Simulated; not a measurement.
# GaIr: element swaps in one structure, part 3 of 3

The structure type of GaIr is kept and its elements are changed: Ga → Al; Ir → Co. Wanted are volume, gap and formation energy of each.

DFT PBE, scalar-relativistic, plane waves, PAW. Earlier steps stand in the parts before.

## 8. Relaxing cell and atoms (GaCo)

Input file input.yaml:

```yaml
crystal:
  lattice:
    - [2.8810870082, 0.0, 0.0]
    - [0.0, 2.8810870082, 0.0]
    - [0.0, 0.0, 2.8810870082]
  atoms:
    - { symbol: Ga, position: [0.0, 0.0, 0.0] }
    - { symbol: Co, position: [0.5, 0.5, 0.5], spin: 0.32 }
basis:
  ecutwfc: 420
kpoints:
  mp_grid: { grid: [14, 14, 14] }
hamiltonian:
  xc: pbe
scf:
  occupations: { method: gaussian, width: 0.1 }
output:
  forces: true
  stress: true
  eigenvalues: true
  populations: true
magnetization:
  spin_polarized: true
relax:
  adjacent_minimum: "off"
  f_tol: 0.01
  max_steps: 60
  cell: { stress_tol: 0.1 }
```

Output (excerpt; [...] marks lines left out):

```text
Warning: RAYON_NUM_THREADS=1 ignored (pool sized by the plan → 1); use --threads N
[...]
Pseudopotentials: kind: paw
Pseudopotential: Ga, paw, valence charge 13, recommended cutoff 420 eV (normal), Ga.paw
Pseudopotential: Co, paw, valence charge 17, recommended cutoff 420 eV (normal), Co.paw
Functional definition: PBE
[...]
Crystal: 2 atoms, lattice volume = 23.915 Å³
[...]
  cell:  # Å, volume = 23.9259 Å³
    - [2.8815278789271273, 0.0, 0.0]
    - [0.0, 2.8815278789271273, 0.0]
    - [0.0, 0.0, 2.8815278789271273]
  atoms:
    - { symbol: Ga, position: [0.0, 0.0, 1.0880100438727064e-38] }
    - { symbol: Co, position: [0.5, 0.5, 0.5] }
--- Löwdin populations: 2 sites ---
  site symbol       q [e]    m [muB]
     0     Ga     13.3874    -0.0060
     1     Co     16.4856     0.0855
  spilling = 0.004232 (of n_electrons = 30.000000)
```

Run time: 27 s. Hardware: 1 thread of an Arm CPU, shared host; peak memory 0.39 GiB.

The steps of the relaxation:

```
step  energy from step 1 (eV/cell)  largest force component (eV/Å)  pressure (GPa)  volume (Å³)
   1                        0.0000                          0.0000            0.12        23.91
   2                        0.0000                          0.0000            0.04        23.93
   3                        0.0000                          0.0000            0.05        23.93
```

Step 1 is the start. Step 3 repeats the geometry before it on a plane-wave basis chosen anew for that cell, so its energy need not be comparable with the rows above.

|  | before | after | change |
| --- | --- | --- | --- |
| a (Å) | 2.881 | 2.882 | 0.0 % |
| b (Å) | 2.881 | 2.882 | 0.0 % |
| c (Å) | 2.881 | 2.882 | 0.0 % |
| volume (Å³/atom) | 11.96 | 11.96 | 0.0 % |
| shortest distance (Å) | 2.495 | 2.495 | 0.0 % |
| space group (0.01 Å) | Pm-3m | Pm-3m | same |

The run keeps the 48 symmetry operations of the start, so it could not have lowered the symmetry.

Site by site:

```csv
atom,moment in the atom's sphere (μB),Löwdin electrons
Ga1,0.00,13.39
Co2,0.09,16.49
```

## 9. Comparison

```csv
swap,formula,volume (Å³/atom),a (Å),b (Å),c (Å),gap (eV),space group,ΔH_f (eV/atom),moment (μB/cell)
none,GaIr,14.28,3.056,3.056,3.056,metal,Pm-3m (221),-0.362,0.00
Ga → Al,AlIr,13.71,3.016,3.016,3.016,metal,Pm-3m (221),-0.925,0.00
Ir → Co,GaCo,11.96,2.882,2.882,2.882,metal,Pm-3m (221),-0.254,0.08
```

Lengths are those of the computed cell. ΔH_f is taken against the elements in their standard states, computed with the same functional; temperature and zero-point motion are left out.

## 10. What came out

This closing draws on all 3 parts.

| quantity | value |
| --- | --- |
| Ga → Al (AlIr) | 13.71 Å³/atom, gap none (metal), ΔH_f -0.92 eV/atom |
| Ir → Co (GaCo) | 11.96 Å³/atom, gap none (metal), ΔH_f -0.25 eV/atom |

What this shows: Per atom and against the relaxed parent, AlIr is the largest of the new crystals (-3.9 %) and GaCo the smallest (-16.2 %). All of them are metals at this level. AlIr has the lowest formation energy in this structure (-0.92 eV/atom). A negative value alone does not show stability: other structures and competing compounds were not computed. Some runs ended without the moments they were started with. The runs treat Ir without spin-orbit coupling.
